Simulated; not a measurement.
**BGeNH+ (quintet): correlated methods under varied settings**

What do other methods and options give for BGeNH+ (quintet) at this geometry, and how long do they take?

Program: an electronic-structure code, Gaussian basis. Level of theory: the settings change from run to run. These are calculated values, not measurements.

27 further runs of the same task are left out: 14 that didn't finish, 13 set aside as unsound or not needed. Runs told in other sessions of the task aren't counted.

**1. The system**

The geometry is a PBE0/def2-TZVP stationary point (not a proven minimum) of the parent state, kept for this charge and spin. No spin-orbit coupling is included. The filled d shell of Ge may be among the frozen orbitals whatever the setting's name suggests.

4 atoms, charge 1, spin multiplicity 5.

Atoms are counted from 1 here; the program's logs count them from 0.

Bond lengths: Ge1–B2 1.973 Å, B2–N3 1.239 Å, N3–H4 0.992 Å. Angles: Ge1–B2–N3 180.0°, B2–N3–H4 180.0°.

**2. CCSD on ROHF/STO-3G**

Contents of in.yaml:

```yaml
crystal:
  periodic: [false, false, false]
  atoms:
    - {symbol: Ge, position_ang: [0.000000, 0.000000, -2.347399]}
    - {symbol: B, position_ang: [0.000000, 0.000000, -0.374442]}
    - {symbol: N, position_ang: [0.000000, 0.000000, 0.865005]}
    - {symbol: H, position_ang: [0.000000, 0.000000, 1.856836]}
basis:
  gaussian: {orbitals: STO-3G, point_charges: [{charge: 1.00, position_ang: [3.830, 0.074, 0.196]}]}
total_charge: 1
magnetization: {spin_polarized: false, initial_magnetization: 4}
correlation: {method: ccsd, electrons: valence}
scf: {lower_state_search: off}
```

On the command line:

```sh
> dft run in.yaml --threads 1 --pin off --events-out ev --progress --plain --max-ram 2393MiB
```

Standard output:

```text
Functional definition: HF
  name "HF"
  cite "Fock, Z. Phys. 61, 126 (1930) doi:10.1007/BF01340294"
  parent pbe
  exchange = exact_x
  correlation = 0
these checks for a lower state are left out or cut short: stability, starts, cluster_reference, orbital_swaps, neighbouring_geometries, increment
315 factors; integrals over basis functions are off by at most 7.7e-5 eV
mean field evaluation 1: about -57957.1795 eV, gradient 1.6e1 eV
mean field evaluation 2: about -57957.2084 eV, gradient 1.6e1 eV
mean field evaluation 4: about -57959.3059 eV, gradient 2.3e0 eV
mean field evaluation 8: about -57959.4748 eV, gradient 2.4e-2 eV
mean field -57959.47316050 eV, -2129.9713523066 hartree, gradient 2.4e-6 eV, S^2 6.000000; 0 other end points of the search recorded, 0 dependent functions left out
11 core orbitals not correlated: weight in the atoms' cores, before any rotation towards them, 1.000 or more for the frozen orbitals, at most 0.000 for the correlated occupied ones
reference -57959.47316050 eV, -2129.9713523066 hartree; 13, 9 occupied and 5, 9 virtual orbitals, 315 factors
second order -2.16601086 eV of doubles, -0.03310636 eV of singles
cycle   1  -2.55428931 eV  change   -3.5e-1 eV  update   7.8e-2
cycle   2  -2.80151707 eV  change   -2.5e-1 eV  update   3.7e-2
cycle   3  -2.87615157 eV  change   -7.5e-2 eV  update   1.9e-2
cycle   4  -2.89459211 eV  change   -1.8e-2 eV  update   1.0e-2
cycle   5  -2.89674904 eV  change   -2.2e-3 eV  update   5.4e-3
cycle   6  -2.89796851 eV  change   -1.2e-3 eV  update   2.5e-3
cycle   7  -2.89874077 eV  change   -7.7e-4 eV  update   1.4e-3
cycle   8  -2.89900493 eV  change   -2.6e-4 eV  update   7.0e-4
cycle   9  -2.89920692 eV  change   -2.0e-4 eV  update   3.6e-4
cycle  10  -2.89931494 eV  change   -1.1e-4 eV  update   1.6e-4
cycle  11  -2.89933391 eV  change   -1.9e-5 eV  update   8.2e-5
cycle  12  -2.89937360 eV  change   -4.0e-5 eV  update   4.0e-5
cycle  13  -2.89936842 eV  change    5.2e-6 eV  update   1.7e-5
Total energy: -57962.37252893 eV, -2130.0779021308 hartree
Checks for a lower state left out: stability, starts, cluster_reference, orbital_swaps, neighbouring_geometries, increment
```

Wall time 0.33 s (1 thread of Arm Neoverse V1, shared host).

From the report: correlation -2.8994 eV; T1 0.022; largest double amplitude 0.08.

**3. MP2 on ROHF/cc-pVDZ**

in.yaml, as its differences from that of step 2:

```diff
@@ -8,6 +8,5 @@
 basis:
-  gaussian: {orbitals: STO-3G, point_charges: [{charge: 1.00, position_ang: [3.830, 0.074, 0.196]}]}
+  gaussian: {orbitals: cc-pVDZ}
 total_charge: 1
 magnetization: {spin_polarized: false, initial_magnetization: 4}
-correlation: {method: ccsd, electrons: valence}
-scf: {lower_state_search: off}
+correlation: {method: mp2, electrons: valence}
```

Same command.

Standard output:

```text
Functional definition: HF
  name "HF"
  cite "Fock, Z. Phys. 61, 126 (1930) doi:10.1007/BF01340294"
  parent pbe
  exchange = exact_x
  correlation = 0
642 factors; integrals over basis functions are off by at most 1.2e-3 eV
mean field evaluation 1: about -58626.2031 eV, gradient 3.2e1 eV
mean field evaluation 2: about -58626.3007 eV, gradient 3.2e1 eV
mean field evaluation 4: about -58630.7559 eV, gradient 3.0e0 eV
mean field evaluation 8: about -58631.0096 eV, gradient 7.7e-1 eV
mean field evaluation 16: about -58631.0301 eV, gradient 4.0e-6 eV
mean field evaluation 32: about -58630.7211 eV, gradient 3.8e0 eV
mean field -58631.03007158 eV, -2154.6506135911 hartree, gradient 4.0e-6 eV, S^2 6.000000; 4 other end points of the search recorded, 0 dependent functions left out
mean field evaluation 64: about -58626.0475 eV, gradient 2.7e1 eV
11 core orbitals not correlated: weight in the atoms' cores, before any rotation towards them, 1.000 or more for the frozen orbitals, at most 0.000 for the correlated occupied ones
reference -58631.03007158 eV, -2154.6506135911 hartree; 13, 9 occupied and 36, 40 virtual orbitals, 642 factors
second order -6.39901642 eV of doubles, -0.09893838 eV of singles
Total energy: -58637.52802638 eV, -2154.8894090253 hartree
```

Run time: 3 s. Hardware: 1 thread of Arm Neoverse V1, shared host.

**4. CASSCF(4,7)/STO-3G**

in.yaml, as its differences from that of step 3:

```diff
@@ -8,5 +8,5 @@
 basis:
-  gaussian: {orbitals: cc-pVDZ}
+  gaussian: {orbitals: STO-3G, fitting: {mean_field: def2-universal-jkfit}}
 total_charge: 1
 magnetization: {spin_polarized: false, initial_magnetization: 4}
-correlation: {method: mp2, electrons: valence}
+correlation: {active_space: {window: {electrons: 4, orbitals: 7}}}
```

Launched as before.

Standard output:

```text
Functional definition: HF
  name "HF"
  cite "Fock, Z. Phys. 61, 126 (1930) doi:10.1007/BF01340294"
  parent pbe
  exchange = exact_x
  correlation = 0
436 factors; integrals over basis functions are off by at most 1.6e-2 eV
mean field evaluation 1: about -57960.8046 eV, gradient 1.5e1 eV
mean field evaluation 2: about -57962.2419 eV, gradient 7.4e0 eV
mean field evaluation 4: about -57962.7631 eV, gradient 1.0e0 eV
mean field evaluation 8: about -57962.7784 eV, gradient 1.3e-6 eV
mean field -57962.77838583 eV, -2130.0928170969 hartree, gradient 1.3e-6 eV, S^2 6.000000; 2 other end points of the search recorded, 0 dependent functions left out
reference -57962.77838583 eV, -2130.0928170969 hartree; 24, 20 occupied and 5, 9 virtual orbitals, 436 factors
state -57962.91315835 eV, -2130.0977698959 hartree
Total energy: -57962.91315835 eV, -2130.0977698959 hartree
```

Run time: 1.8 s. Hardware: 1 thread of Arm Neoverse V1, shared host.

From the report: 35 determinants; active occupations 1.00, 1.00, 1.00, 0.99, 0.01, 0.00, 0.00.

**5. BCCD(T) on ROHF/STO-3G**

in.yaml, as its differences from that of step 4:

```diff
@@ -8,5 +8,6 @@
 basis:
-  gaussian: {orbitals: STO-3G, fitting: {mean_field: def2-universal-jkfit}}
+  gaussian: {orbitals: STO-3G}
 total_charge: 1
 magnetization: {spin_polarized: false, initial_magnetization: 4}
-correlation: {active_space: {window: {electrons: 4, orbitals: 7}}}
+correlation: {method: bccd_t, electrons: outside_noble_gas}
+output: {forces: true}
```

Same command.

Standard output:

```text
Functional definition: HF
  name "HF"
  cite "Fock, Z. Phys. 61, 126 (1930) doi:10.1007/BF01340294"
  parent pbe
  exchange = exact_x
  correlation = 0
315 factors; integrals over basis functions are off by at most 7.7e-5 eV
mean field evaluation 1: about -57960.7731 eV, gradient 1.5e1 eV
mean field evaluation 2: about -57960.7988 eV, gradient 1.5e1 eV
mean field evaluation 4: about -57962.6193 eV, gradient 2.2e0 eV
mean field evaluation 8: about -57962.7595 eV, gradient 2.0e-2 eV
mean field evaluation 16: about -57962.6074 eV, gradient 2.2e0 eV
mean field evaluation 32: about -57962.7482 eV, gradient 8.1e-2 eV
mean field evaluation 64: about -57956.6564 eV, gradient 6.6e0 eV
mean field -57962.75809594 eV, -2130.0920714574 hartree, gradient 4.3e-6 eV, S^2 6.000000; 3 other end points of the search recorded, 0 dependent functions left out
mean field evaluation 96: about -57962.8336 eV, gradient 2.4e-4 eV
16 core orbitals not correlated, not the lowest: weight in the atoms' cores, before any rotation towards them, 0.798 or more for the frozen orbitals, at most 0.200 for the correlated occupied ones
reference -57962.75809594 eV, -2130.0920714574 hartree; 8, 4 occupied and 5, 9 virtual orbitals, 315 factors
second order -2.09687247 eV of doubles, -0.02990620 eV of singles
cycle   1  -2.50523501 eV  change   -3.8e-1 eV  update   7.6e-2
cycle   2  -2.71101180 eV  change   -2.1e-1 eV  update   3.6e-2
cycle   3  -2.79702855 eV  change   -8.6e-2 eV  update   2.1e-2
cycle   4  -2.79967343 eV  change   -2.6e-3 eV  update   1.0e-2
cycle   5  -2.80173250 eV  change   -2.1e-3 eV  update   3.4e-3
cycle   6  -2.80164753 eV  change    8.5e-5 eV  update   1.5e-3
cycle   7  -2.80181350 eV  change   -1.7e-4 eV  update   7.5e-4
cycle   8  -2.80281313 eV  change   -1.0e-3 eV  update   3.3e-4
cycle   9  -2.80259110 eV  change    2.2e-4 eV  update   1.1e-4
cycle  10  -2.80271118 eV  change   -1.2e-4 eV  update   4.8e-5
cycle  11  -2.80273546 eV  change   -2.4e-5 eV  update   2.1e-5
cycle  12  -2.80274611 eV  change   -1.1e-5 eV  update   8.2e-6
cycle  13  -2.80274145 eV  change    4.7e-6 eV  update   3.1e-6
cycle  14  -2.80274038 eV  change    1.1e-6 eV  update   1.2e-6
perturbative correction -0.10370427 eV, -0.0038110615 hartree
the calculation of the forces begins
Total energy: -57965.66454059 eV, -2130.1988813281 hartree
Atom 0 at     0.000000     0.000000    -2.347399 Å, force    -0.000000    -0.000000     3.057570 eV/Å
Atom 1 at     0.000000     0.000000    -0.374442 Å, force     0.000000    -0.000000   -12.782654 eV/Å
Atom 2 at     0.000000     0.000000     0.865005 Å, force    -0.000000    -0.000000     5.943349 eV/Å
Atom 3 at     0.000000     0.000000     1.856836 Å, force    -0.000000    -0.000000     3.781735 eV/Å
Dipole moment:    -0.000000     0.000000     0.951337 e Å
```

Run time: 1.1 s. Hardware: 1 thread of Arm Neoverse V1, shared host.

From the report: correlation -2.9064 eV; largest double amplitude 0.08.

**6. CCSD(T)/def2-SVP**

in.yaml, as its differences from that of step 5:

```diff
@@ -8,6 +8,6 @@
 basis:
-  gaussian: {orbitals: STO-3G}
+  gaussian: {orbitals: def2-SVP}
 total_charge: 1
 magnetization: {spin_polarized: false, initial_magnetization: 4}
-correlation: {method: bccd_t, electrons: outside_noble_gas}
-output: {forces: true}
+hamiltonian: {xc: {name: r2SCAN}}
+correlation: {method: ccsd_t, electrons: outside_noble_gas}
```

The command is unchanged.

Standard output:

```text
Functional definition: r2SCAN
  name "r2SCAN"
  cite "Furness, Kaplan, Ning, Perdew & Sun, J. Phys. Chem. Lett. 11, 8208 (2020) doi:10.1021/acs.jpclett.0c02405"
  cite "Furness, Kaplan, Ning, Perdew & Sun, J. Phys. Chem. Lett. 11, 9248 (2020) doi:10.1021/acs.jpclett.0c03077"
  parent r2scan
  parameter k0 = 0.174
  parameter k1 = 0.065
  parameter a1 = 4.9479
  exchange = r2scan_x(k0 = k0, k1 = k1, a1 = a1)
  correlation = r2scan_c
654 factors; integrals over basis functions are off by at most 1.3e-3 eV
mean field evaluation 1: about -58636.7627 eV, gradient 1.0e2 eV
mean field evaluation 2: about -58636.7627 eV, gradient 1.0e2 eV
mean field evaluation 4: about -58644.7908 eV, gradient 6.1e1 eV
mean field evaluation 8: about -58676.7125 eV, gradient 4.8e0 eV
mean field evaluation 16: about -58676.7836 eV, gradient 8.3e-3 eV
mean field evaluation 32: about -58636.7627 eV, gradient 1.0e2 eV
mean field evaluation 64: about -58674.4870 eV, gradient 5.6e0 eV
mean field evaluation 96: about -58656.4929 eV, gradient 1.6e1 eV
mean field -58676.78362179 eV, -2156.3320255483 hartree, gradient 1.6e-6 eV, S^2 6.000000; 4 other end points of the search recorded, 0 dependent functions left out
mean field evaluation 128: about -58622.9695 eV, gradient 1.1e0 eV
16 core orbitals not correlated: weight in the atoms' cores, before any rotation towards them, 0.999 or more for the frozen orbitals, at most 0.000 for the correlated occupied ones
reference -58622.13955847 eV, -2154.3238932605 hartree; 8, 4 occupied and 41, 45 virtual orbitals, 654 factors
second order -6.52557518 eV of doubles, -0.37157132 eV of singles
cycle   1  -7.19834139 eV  change   -3.0e-1 eV  update   6.6e-2
cycle   2  -7.37460222 eV  change   -1.8e-1 eV  update   2.3e-2
cycle   3  -7.43046234 eV  change   -5.6e-2 eV  update   1.1e-2
cycle   4  -7.43506278 eV  change   -4.6e-3 eV  update   4.4e-3
cycle   5  -7.43587511 eV  change   -8.1e-4 eV  update   2.0e-3
cycle   6  -7.43606018 eV  change   -1.9e-4 eV  update   9.0e-4
cycle   7  -7.43615082 eV  change   -9.1e-5 eV  update   3.4e-4
cycle   8  -7.43625723 eV  change   -1.1e-4 eV  update   1.4e-4
cycle   9  -7.43624020 eV  change    1.7e-5 eV  update   5.5e-5
cycle  10  -7.43624002 eV  change    1.8e-7 eV  update   2.1e-5
cycle  11  -7.43624753 eV  change   -7.5e-6 eV  update   9.3e-6
perturbative correction -0.26288882 eV, -0.0096609860 hartree
Total energy: -58629.83869482 eV, -2154.6068313026 hartree
```

It took 20 s on 1 thread of Arm Neoverse V1, shared host.

From the report: correlation -7.6991 eV; T1 0.024; largest double amplitude 0.07. The orbitals are Kohn-Sham ones, so correlation energy and T1 don't compare with those on Hartree-Fock orbitals.

**7. The runs in one table**

```tsv
level	correlated	functions	energy (eV)	time
CCSD on ROHF/STO-3G (beside a point charge)	valence	29	-57962.3725	0.33 s
MP2 on ROHF/cc-pVDZ	valence	60	-58637.5280	3 s
CASSCF(4,7)/STO-3G		29	-57962.9132	1.8 s
BCCD(T) on ROHF/STO-3G	outside noble gas	29	-57965.6645	1.1 s
CCSD(T)/def2-SVP (on r2SCAN orbitals)	outside noble gas	65	-58629.8387	20 s
```

**8. Results**

| quantity | value |
| --- | --- |
| runs | 5 |
| quickest | CCSD on ROHF/STO-3G (beside a point charge), 0.33 s |
| slowest | CCSD(T)/def2-SVP (on r2SCAN orbitals), 20 s |

Total energies in different bases, with other cores or another treatment of relativity can't be set against each other. «valence» and «outside noble gas» are the program's key words; the logs give how many orbitals each freezes, and for Ga to Kr the 3d shell needn't follow the word's plain sense. CCSD(T)/def2-SVP (on r2SCAN orbitals) took 61 times as long as CCSD on ROHF/STO-3G (beside a point charge); the jobs differ in more than the method.
